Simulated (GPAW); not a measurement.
CrB2Mo, 4 atoms in the cell. The structure is orthorhombic, space group Amm2 (No. 38). Conventional cell: a = 3.010 Å, b = 3.062 Å, c = 8.232 Å, α = 90.00°, β = 90.00°, γ = 90.00°. Around Mo (site symmetry mm2) lie 7 B at 2.28 to 2.36 Å. Cr (site symmetry mm2) is surrounded by 7 B at 2.23 to 2.50 Å. Around B (site symmetry mm2) lie 2 B at 1.81 Å. Around B (site symmetry mm2) lie 2 B at 1.81 Å. The cell comes from a database or a generator and needn't be the stable form of this composition.

| Item | Value |
| --- | --- |
| Program | GPAW 26.7.0 |
| Task | band structure |
| Functional | LDA |
| Potentials or basis | the program's PAW data sets (release 1.2.1) made for this functional |
| Cutoff | 800 eV |
| Basis | pw |
| k mesh | 6 × 6 × 6 |
| Occupations | fermi-dirac, width 0.05 eV |
| Spin | collinear spin, ferromagnetic start |
| Starting moments | [1.0, 3.0, 0.0, 0.0] μB |
| Maxiter | 150 |
| Band path | GXSRAZGYX1A1TY,ZT |
| Band points | 100 |

Potentials or basis: the program's PAW data sets (release 1.2.1) made for this functional, pw.

The run is started by

```console
$ OMP_NUM_THREADS=1 python run.py
```

Hardware: 1 thread of Arm Neoverse V2, with other jobs on the host.

**Question.** How long does it take, and how much memory?

**Answer.** Wall time 6.5 min on 1 thread of Arm Neoverse V2, with other jobs on the host, peak memory 0.66 GiB. Counts: scf iterations 25, plane waves 1968, bands 28, k points 52.
